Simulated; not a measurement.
**MnO: response to strain**

Aim: deform MnO (zz strain of -2 %) and compute stress, forces and field gradients with LAPW, PAW and all-electron datasets made for the crystal.

Program: an electronic-structure code. Level of theory: DFT PBE, scalar-relativistic. These are calculated values, not measurements.

**1. Starting point**

The structure is hexagonal, space group P6_3mc (No. 186). The conventional cell has a = 3.372 Å, b = 3.372 Å, c = 5.386 Å, α = 90.00°, β = 90.00°, γ = 120.00°. Around Mn (site symmetry 3m) lie 4 O at 1.96 to 2.08 Å. O (site symmetry 3m) has 4 Mn at 1.96 to 2.08 Å as nearest neighbours.

As a file:

```
CELL_PARAMETERS angstrom
3.37170 0.00000 0.00000
-1.68585 2.91998 0.00000
0.00000 0.00000 5.38550
ATOMIC_POSITIONS crystal
Mn 0.33333 0.66667 0.01096
Mn 0.66667 0.33333 0.51096
O 0.33333 0.66667 0.37547
O 0.66667 0.33333 0.87547
```

Atoms are numbered in the order of the input: Mn1, Mn2, O3, O4.

**2. The deformed structure**

Space group P6_3mc before, P6_3mc after.

**3. Full-potential LAPW**

input.yaml

```yaml
crystal:
  lattice:
    - [3.3717009293, 0.0, 0.0]
    - [-1.6858504646, 2.9199786587, 0.0]
    - [0.0, 0.0, 5.27779]
  atoms:
    - { symbol: Mn, position: [0.3333333333, 0.6666666667, 0.01096], spin: 4.0 }
    - { symbol: Mn, position: [0.6666666667, 0.3333333333, 0.51096], spin: 4.0 }
    - { symbol: O, position: [0.3333333333, 0.6666666667, 0.37547] }
    - { symbol: O, position: [0.6666666667, 0.3333333333, 0.87547] }
magnetization:
  spin_polarized: true
kpoints:
  mp_grid: { grid: [14, 14, 8] }
  band_path:
    path:
      - [0.0, 0.0, 0.0]
      - [0.5, 0.0, 0.0]
      - [0.3333333333, 0.3333333333, 0.0]
      - [0.0, 0.0, 0.0]
      - [0.0, 0.0, 0.5]
      - [0.5, 0.0, 0.5]
      - [0.3333333333, 0.3333333333, 0.5]
      - [0.0, 0.0, 0.5]
      - [0.5, 0.0, 0.5]
    npoints: 5
scf:
  occupations: { method: fermi_dirac, width: 0.05 }
hamiltonian:
  xc: pbe
  pseudopotentials: { kind: all_electron, lapw: { basis_error: 0.0005 } }
output:
  forces: true
  stress: true
  eigenvalues: true
```

Command:

```sh
$ dft run input.yaml --threads 1 --pin off --max-ram 6144MiB --backend cpu --events-out ev --progress --plain --runs-dir out
```

Standard output (excerpt; [...] marks lines left out):

```text
LAPW: plane waves up to 11.175 Å⁻¹, error target 5.0e-4 eV per atom; small_component_spin mean_spin; O in spheres of 0.875 Å, 8 of its electrons in bands, Dirac shells []; Mn in spheres of 1.049 Å, 21 of its electrons in bands, Dirac shells []
[...]
Pseudopotentials: kind: all_electron
Pseudopotential: Mn, LAPW, valence charge 21, Koelling and Harmon's equation, gaussian nucleus
Pseudopotential: O, LAPW, valence charge 8, Koelling and Harmon's equation, gaussian nucleus
Functional definition: PBE
[...]
Crystal: 4 atoms, lattice volume = 51.961 Å³
Basis set: ecut = 475.7599797288126 eV, 1201 PW (Γ), exchange–correlation at level 2
Bands: 40, of which v1, the nominal top of the filled ones, is band 29 counted from 1 (28 counted from 0)
Symmetry: 12 space group operations
Space group: P63mc (ITA 186), of the structure as read, at distance tolerance 3.7e-5 Å
Magnetic group: BNS 186.203 (UNI 1433), of the structure as read, at distance tolerance 3.7e-5 Å
k-points: 120 of 1568 (time reversal used)
[...]
Starting moments: Σ|m| = 8 μB on 2 of 4 sites
[...]
SCF iter   1: F=—  HF=-67155.899913 eV  |F-HF|=—  |Δ(HF+E_count)|=         —  Δρ=6.47e-2 (↑6.47e-2 ↓6.35e-2)  dr2=7.33e0  dr2_m=6.37e-1  M=10.000 μB ∫|m|=10.000 μB  β_m=0.30  ethr=1.26e-2  ⟨swp⟩=2.0  Hψ=57387  notcnv=0
[...]
spin=Collinear: Resta preconditioning applied to the charge; magnetization (m = ρ↑ − ρ↓) channel mixes plain (no charge-response kernel on spin).
[...]
spin=Collinear: Kerker preconditioning applied to the charge; magnetization (m = ρ↑ − ρ↓) channel mixes plain (no charge-response kernel on spin).
[...]
the basis was enlarged: its passes take 1.5 MiB over the memory plan, 2 of 2 planned eigensolver slots
[...]
SCF iter  13: F=-67152.746543 eV  HF=-67152.746543 eV  |F-HF|=6.55e-10  |Δ(HF+E_count)|=   5.69e-8  Δρ=9.11e-7 (↑7.47e-7 ↓9.11e-7)  dr2=1.90e-9  dr2_m=1.69e-11  M=9.983 μB ∫|m|=9.983 μB  ethr=1.36e-10  ⟨swp⟩=3.0  Hψ=28013  notcnv=0
[...]
WARN: an SCF from antiferromagnetic starting moments (-4.11, 4.11, 0.00, 0.00 Bohr magnetons, atom by atom) was not made, by what the run has read of turns of its moments that order reads lower: the deck asks for what bars it, or types moments that do (magnetization.spin_polarized, in the [...]
NSCF: frozen V_eff on 41 k-points
SCF converged after 13 iterations
Magnetization: 9.9826 μB (33.9913 up, 24.0087 down)
Absolute magnetization: 9.9830 μB (∫|ρ↑−ρ↓|)
Spin contamination: 0.0121 ħ² per cell (⟨S²⟩ above its minimum at these occupations)
Per-site moments (μB) at R_I (Å): [(4.170308378605791, 1.0486932561631441), (4.170308378605791, 1.0486932561631441), (0.23206372740908998, 0.8751139480698943), (0.23206372740908998, 0.8751139480698943)]
Free energy (F): -67152.746543 eV
[...]
E sigma→0 (E₀):  -67152.744508 eV
Entropy (-TS):   -0.004069 eV (-1.017 meV/atom)
Fermi energy:    11.289382 eV
[...]
--- Forces (eV/Å), atoms counted from 1 ---
  atom   1  Mn    -0.00000000     0.00000000    -0.96754162
  atom   2  Mn     0.00000000    -0.00000000    -0.96754162
  atom   3  O      0.00000000    -0.00000000     0.96754853
  atom   4  O     -0.00000000     0.00000000     0.96754853
[...]
--- Stress (GPa, compression-positive) ---
        5.142486       0.000000      -0.000000
        0.000000       5.142486       0.000000
       -0.000000       0.000000      18.454551
  P = ⅓ Tr σ = 9.5798 GPa (95.798 kbar)
--- Band table (eV; the first three rows and the last of 240) ---
[...]
```

Caution: the run may have ended on a state that is not the lowest.

It took 6.7 min on 1 thread of Intel Xeon Platinum 8488C (Sapphire Rapids), shared host; peak memory 1.3 GiB.

Result: pressure 9.58 GPa; no gap; largest force 0.968 eV/Å; spin moments Mn1 4.17, O3 0.23 μB.

**4. PAW on the default files**

input.yaml

```yaml
crystal:
  lattice:
    - [3.3717009293, 0.0, 0.0]
    - [-1.6858504646, 2.9199786587, 0.0]
    - [0.0, 0.0, 5.27779]
  atoms:
    - { symbol: Mn, position: [0.3333333333, 0.6666666667, 0.01096], spin: 4.0 }
    - { symbol: Mn, position: [0.6666666667, 0.3333333333, 0.51096], spin: 4.0 }
    - { symbol: O, position: [0.3333333333, 0.6666666667, 0.37547] }
    - { symbol: O, position: [0.6666666667, 0.3333333333, 0.87547] }
magnetization:
  spin_polarized: true
kpoints:
  mp_grid: { grid: [14, 14, 8] }
scf:
  occupations: { method: fermi_dirac, width: 0.05 }
hamiltonian:
  xc: pbe
  pseudopotentials: { kind: paw }
output:
  forces: true
  stress: true
  eigenvalues: true
  efg: { contact_densities: true }
```

Command:

```sh
$ dft run input.yaml --threads 1 --pin off --max-ram 6144MiB --backend cpu --events-out ev --progress --plain --runs-dir out
```

Standard output:

```text
Engine: dft
Pseudopotentials: kind: paw
Pseudopotential: Mn, paw, valence charge 15, recommended cutoff 420 eV (normal)
Pseudopotential: O, paw, valence charge 6, recommended cutoff 420 eV (normal)
Functional definition: PBE
  parameter kappa = 0.804
  parameter beta = 0.06672455060314922
  exchange = pbe_x(kappa = kappa, mu = beta*pi^2/3)
  correlation = pbe_c(beta = beta)
Crystal: 4 atoms, lattice volume = 51.961 Å³
Basis set: ecut = 420 eV, 1025 PW (Γ), exchange–correlation on 48×48×72 points (8 copies of the dense FFT grid, shifted against one another)
Bands: 30, of which v1, the nominal top of the filled ones, is band 21 counted from 1 (20 counted from 0)
Symmetry: 12 space group operations
Space group: P63mc (ITA 186), of the structure as read, at distance tolerance 3.7e-5 Å
Magnetic group: BNS 186.203 (UNI 1433), of the structure as read, at distance tolerance 3.7e-5 Å
k-points: 120 of 1568 (time reversal used)
Non-local potential: Mn, projectors of the file, l = 0: 3, l = 1: 2, l = 2: 3, l = 3: 1
Non-local potential: O, projectors of the file, l = 0: 2, l = 1: 2, l = 2: 1
PAW form: soft (Blöchl's): semilocal exchange-correlation on the pseudo side does not see the compensation charge
PAW one-centre angular grid: Mn, 590 points (default); XC on 64 Gauss nodes
PAW one-centre angular grid: O, 110 points (default); XC on 64 Gauss nodes
Initial density: superposition of atomic densities (chi_scale 0.1, normalization cell, long waves kept (reshape's long-wave potential 0.00 eV rms))
Starting moments: Σ|m| = 8 μB on 2 of 4 sites
Initial wavefunctions: pseudopotential atomic-orbital guess
Functional: x = pbe(κ = 0.804, μ = 0.2195149727645171), c = pbe(β = 0.06672455060314922)
SCF iter   1: F=—  HF=-8932.846352 eV  |F-HF|=—  |Δ(HF+E_count)|=         —  Δρ=1.40e-1 (↑1.40e-1 ↓4.81e-2)  dr2=9.02e0  dr2_m=2.72e0  M=9.807 μB ∫|m|=9.807 μB  β_m=0.30  ethr=3.10e-3  ⟨swp⟩=4.9  Hψ=24483  notcnv=0
Mixer restart at iter 1: flushing history
preconditioner: auto → Kerker (q_TF=auto, 2.633 Å⁻¹)  [metal: Δε(μ)=0.004 eV  Ē_g=9.817 eV  σ=0.050 eV  W_gap=0.02  n_scr=22 (ndim 8)  ℏωp=26.3 eV  f_vac=0.000  D(μ)=1.83/eV (n_scr^D=22)]
spin=Collinear: Kerker preconditioning applied to the charge; magnetization (m = ρ↑ − ρ↓) channel mixes plain (no charge-response kernel on spin).
SCF iter   2: F=—  HF=-8932.327343 eV  |F-HF|=—  |Δ(HF+E_count)|=   5.19e-1  Δρ=8.12e-2 (↑8.12e-2 ↓3.05e-2)  dr2=2.65e0  dr2_m=1.20e0  M=9.949 μB ∫|m|=9.949 μB  β_m=0.48  ethr=3.10e-3  ⟨swp⟩=3.0  Hψ=16620  notcnv=0  defer=372
SCF iter   3: F=—  HF=-8932.266247 eV  |F-HF|=—  |Δ(HF+E_count)|=   6.11e-2  Δρ=1.57e-2 (↑1.57e-2 ↓1.35e-2)  dr2=3.64e-1  dr2_m=3.65e-2  M=9.951 μB ∫|m|=9.951 μB  β_m=0.56  ethr=3.10e-3  ⟨swp⟩=3.0  Hψ=13799  notcnv=0  defer=372
SCF iter   4: F=—  HF=-8932.230946 eV  |F-HF|=—  |Δ(HF+E_count)|=   3.53e-2  Δρ=6.72e-3 (↑6.72e-3 ↓6.03e-3)  dr2=7.99e-2  dr2_m=3.44e-3  M=9.974 μB ∫|m|=9.974 μB  β_m=0.78  ethr=8.66e-4  ⟨swp⟩=2.2  Hψ=10584  notcnv=0  defer=368
SCF iter   5: F=—  HF=-8932.241104 eV  |F-HF|=—  |Δ(HF+E_count)|=         —  Δρ=4.53e-3 (↑4.53e-3 ↓2.25e-3)  dr2=1.32e-2  dr2_m=1.37e-3  M=9.978 μB ∫|m|=9.978 μB  β_m=0.78  ethr=1.90e-4  ⟨swp⟩=2.2  Hψ=11715  notcnv=0  defer=368
Mixer restart at iter 5: flushing history
SCF iter   6: F=—  HF=-8932.245260 eV  |F-HF|=—  |Δ(HF+E_count)|=   4.16e-3  Δρ=1.73e-3 (↑1.73e-3 ↓1.04e-3)  dr2=3.52e-3  dr2_m=2.22e-4  M=9.983 μB ∫|m|=9.983 μB  β_m=0.74  ethr=3.15e-5  ⟨swp⟩=2.0  Hψ=13584  notcnv=0  defer=368
SCF iter   7: F=—  HF=-8932.246100 eV  |F-HF|=—  |Δ(HF+E_count)|=   8.40e-4  Δρ=9.60e-4 (↑9.60e-4 ↓7.06e-4)  dr2=1.25e-3  dr2_m=5.06e-5  M=9.981 μB ∫|m|=9.981 μB  β_m=0.87  ethr=8.37e-6  ⟨swp⟩=2.2  Hψ=13001  notcnv=0  defer=368
SCF iter   8: F=—  HF=-8932.247063 eV  |F-HF|=—  |Δ(HF+E_count)|=   9.63e-4  Δρ=3.82e-4 (↑3.82e-4 ↓3.56e-4)  dr2=3.32e-4  dr2_m=5.63e-6  M=9.982 μB ∫|m|=9.982 μB  β_m=0.94  ethr=2.98e-6  ⟨swp⟩=2.0  Hψ=10022  notcnv=0  defer=368
SCF iter   9: F=—  HF=-8932.247403 eV  |F-HF|=—  |Δ(HF+E_count)|=   3.39e-4  Δρ=1.81e-4 (↑1.81e-4 ↓1.18e-4)  dr2=3.24e-5  dr2_m=1.64e-6  M=9.982 μB ∫|m|=9.982 μB  β_m=0.97  ethr=7.92e-7  ⟨swp⟩=2.0  Hψ=9840  notcnv=0  defer=368
SCF iter  10: F=—  HF=-8932.247580 eV  |F-HF|=—  |Δ(HF+E_count)|=   1.78e-4  Δρ=3.05e-5 (↑2.69e-5 ↓3.05e-5)  dr2=1.49e-6  dr2_m=4.44e-8  M=9.982 μB ∫|m|=9.982 μB  β_m=0.98  ethr=7.72e-8  ⟨swp⟩=2.0  Hψ=10746  notcnv=0  defer=368
SCF iter  11: F=—  HF=-8932.247581 eV  |F-HF|=—  |Δ(HF+E_count)|=   8.39e-7  Δρ=7.99e-6 (↑7.81e-6 ↓7.99e-6)  dr2=1.47e-7  dr2_m=1.54e-9  M=9.982 μB ∫|m|=9.982 μB  β_m=0.99  ethr=3.54e-9  ⟨swp⟩=2.0  Hψ=9600  notcnv=0  defer=368
SCF iter  12: F=-8932.247581 eV  HF=-8932.247581 eV  |F-HF|=4.13e-8  |Δ(HF+E_count)|=   8.33e-8  Δρ=8.15e-6 (↑4.82e-6 ↓8.15e-6)  dr2=6.35e-8  dr2_m=4.76e-9  M=9.982 μB ∫|m|=9.982 μB  ethr=2.38e-10  ⟨swp⟩=4.7  Hψ=27753  notcnv=0
SCF 1 converged in 12 iterations: F = -8932.247581 eV  dr2 = 6.35e-8
WARN: an SCF from antiferromagnetic starting moments (-4.41, 4.41, 0.00, 0.00 Bohr magnetons, atom by atom) was not made, by what the run has read of turns of its moments that order reads lower: the deck asks for what bars it, or types moments that do (magnetization.spin_polarized, in the input reference, names some of the keys), or the run goes by scf.lower_state_search: light, the default, which as a rule tries one only behind a close that has lost an order of both signs, or on which an open d or half-filled 4f shell of a PAW file has lost a moment that was set nearer to Hund's than to what is left; or, under a Hubbard U, one that names an f shell that the input leaves bare beside given moments, or a larger moment for a shell of low spin that is given one. standard, with a start from the atoms, tries one behind each close (in a relaxation, ahead of its steps or at their end). To set out from that order, type those moments (crystal.atoms[].spin; where shells were raised to Hund's moment, beside crystal.symmetry.detect: false) under scf.lower_state_search: light. The bands of the close that named these starting moments, or of the one ahead of a search that led to it (under cold or Methfessel-Paxton smearing those of the Gaussian ahead of it) read a cost of -846.50 meV for the turn to them, carried on from a small turn (-846.50 by the pairs of d shells alone)
SCF converged after 12 iterations
Magnetization: 9.9820 μB (25.9910 up, 16.0090 down)
Absolute magnetization: 9.9820 μB (∫|ρ↑−ρ↓|, with the PAW one-centre terms)
Spin contamination: 0.0123 ħ² per cell (⟨S²⟩ above its minimum at these occupations)
Per-site moments (μB) at R_I (Å): [(3.780207717211614, 0.7935704835712503), (3.7802077172116113, 0.7935704835712503), (0.23207512021554777, 0.7935704835712503), (0.23207512021554674, 0.7935704835712503)]
Free energy (F): -8932.247581 eV
Harris-Foulkes:  -8932.247581 eV  (|F-HF|=4.13e-8)
Internal energy: -8932.243449 eV  (E = F + TS)
E sigma→0 (E₀):  -8932.245515 eV
Entropy (-TS):   -0.004133 eV (-1.033 meV/atom)
Fermi energy:    11.122032 eV
--- Per-component energies (eV) ---
  E_band       = -601.039178
  E_kinetic    = 949.228233
  E_local      = -5185.351252  (includes V_loc(G=0)·N_el)
  E_nonlocal   = 603.734342
  E_hartree    = 2095.840306
  E_xc         = -369.341256
  E_vxc        = -471.791821  (∫ρ·V_xc dr)
  E_paw        = -2930.069132  (= ΣΔE_a)
  E_vpaw       = -688.546710  (= ΣTr[D̂ρ^β])
  E_aug_tail   = 0.004838  (compensation charges beyond the density's cutoff)
  E_ewald      = -4096.289528
  E_smearing   = -0.004133  (= −TS)
  E_closure    = 0.000000  (closes the sum)
  Σ components = -8932.247581   (vs F -8932.247581, Δ=0.00e0)
--- Forces (eV/Å), atoms counted from 1 ---
  atom   1  Mn    -0.00000000     0.00000000    -0.96758360
  atom   2  Mn     0.00000000    -0.00000000    -0.96758360
  atom   3  O     -0.00000000    -0.00000000     0.96760607
  atom   4  O      0.00000000     0.00000000     0.96760607
  max |Σ_I F_I| component: 4.49e-5 eV/Å
--- Stress (GPa, compression-positive) ---
        5.131913       0.000000       0.000000
        0.000000       5.131913       0.000000
        0.000000       0.000000      18.456071
  P = ⅓ Tr σ = 9.5733 GPa (95.733 kbar)
--- PAW observables at the nuclei: V_zz in 10²¹ V/m², potentials from the cell's mean, atoms counted from 1 ---
  atom   1  Mn V_zz =    -3.406784   η = 0.0000   by run symmetry: allowed
            electrostatic potential = -3029.682835 V   contact ρ = 87783.132546 e/Å³   contact ρ_s (e/Å³): all electrons -2.426544, valence +6.803290
  atom   2  Mn V_zz =    -3.406784   η = 0.0000   by run symmetry: allowed
            electrostatic potential = -3029.682835 V   contact ρ = 87783.132546 e/Å³   contact ρ_s (e/Å³): all electrons -2.426544, valence +6.803290
  atom   3  O  V_zz =    -0.101532   η = 0.0000   by run symmetry: allowed
            electrostatic potential = -623.887652 V   contact ρ = 2156.988448 e/Å³   contact ρ_s (e/Å³): all electrons +2.152206, valence +2.477128
  atom   4  O  V_zz =    -0.101532   η = 0.0000   by run symmetry: allowed
            electrostatic potential = -623.887652 V   contact ρ = 2156.988448 e/Å³   contact ρ_s (e/Å³): all electrons +2.152206, valence +2.477128
--- Band table (eV; the first three rows and the last of 240) ---
  k-point 0 ↑: bands = ["-70.7290", "-70.7252", "-39.5075", "-39.5005", "-39.5005", "-39.4931", "-39.4931", "-39.4632", "-9.1619", "-8.5989", "3.8270", "4.5164", "4.6753", "4.6753", "5.0496", "5.0496", "7.8645", "7.8645", "8.3796", "8.4551", "8.4551", "9.5602", "9.9868", "9.9868", "11.1145", "11.1145", "11.2328", "14.8212", "16.9262", "22.5139"]
  k-point 1 ↑: bands = ["-70.7289", "-70.7253", "-39.5058", "-39.5003", "-39.5003", "-39.4934", "-39.4934", "-39.4649", "-9.1399", "-8.6195", "3.8033", "4.4364", "4.6834", "4.6834", "5.0276", "5.0276", "7.8954", "7.8954", "8.4485", "8.4485", "8.5094", "9.6613", "10.0211", "10.0211", "11.0693", "11.0693", "11.2587", "14.5110", "17.2409", "22.4967"]
  k-point 2 ↑: bands = ["-70.7285", "-70.7257", "-39.5010", "-39.4995", "-39.4995", "-39.4942", "-39.4942", "-39.4697", "-9.0774", "-8.6786", "3.7629", "4.2413", "4.7087", "4.7087", "4.9696", "4.9696", "7.9811", "7.9811", "8.4176", "8.4176", "8.8485", "9.8520", "10.1271", "10.1271", "10.9405", "10.9405", "11.3936", "13.8543", "17.9267", "22.0234"]
  k-point 119 ↓: bands = ["-65.9071", "-65.9071", "-34.8075", "-34.8075", "-34.7866", "-34.7866", "-34.7691", "-34.7691", "-8.0824", "-8.0824", "4.8654", "4.8654", "5.3599", "5.3599", "6.3356", "6.3356", "11.6575", "11.6575", "12.5926", "12.5926", "13.0154", "13.0154", "13.2792", "13.2792", "13.6788", "13.6788", "18.2536", "18.2536", "18.9778", "18.9778"]
```

Caution: the run may have ended on a state that is not the lowest.

Run time: 33 s. Hardware: 1 thread of Intel Xeon Platinum 8488C (Sapphire Rapids), shared host; peak memory 0.69 GiB.

This run gives: pressure 9.57 GPa; no gap; largest force 0.968 eV/Å; spin moments Mn1 3.78, O3 0.23 μB; Vzz Mn1 -3.41 (η = 0.00), O3 -0.10 (η = 0.00) (10²¹ V/m²).

[end of part 1 of 2]
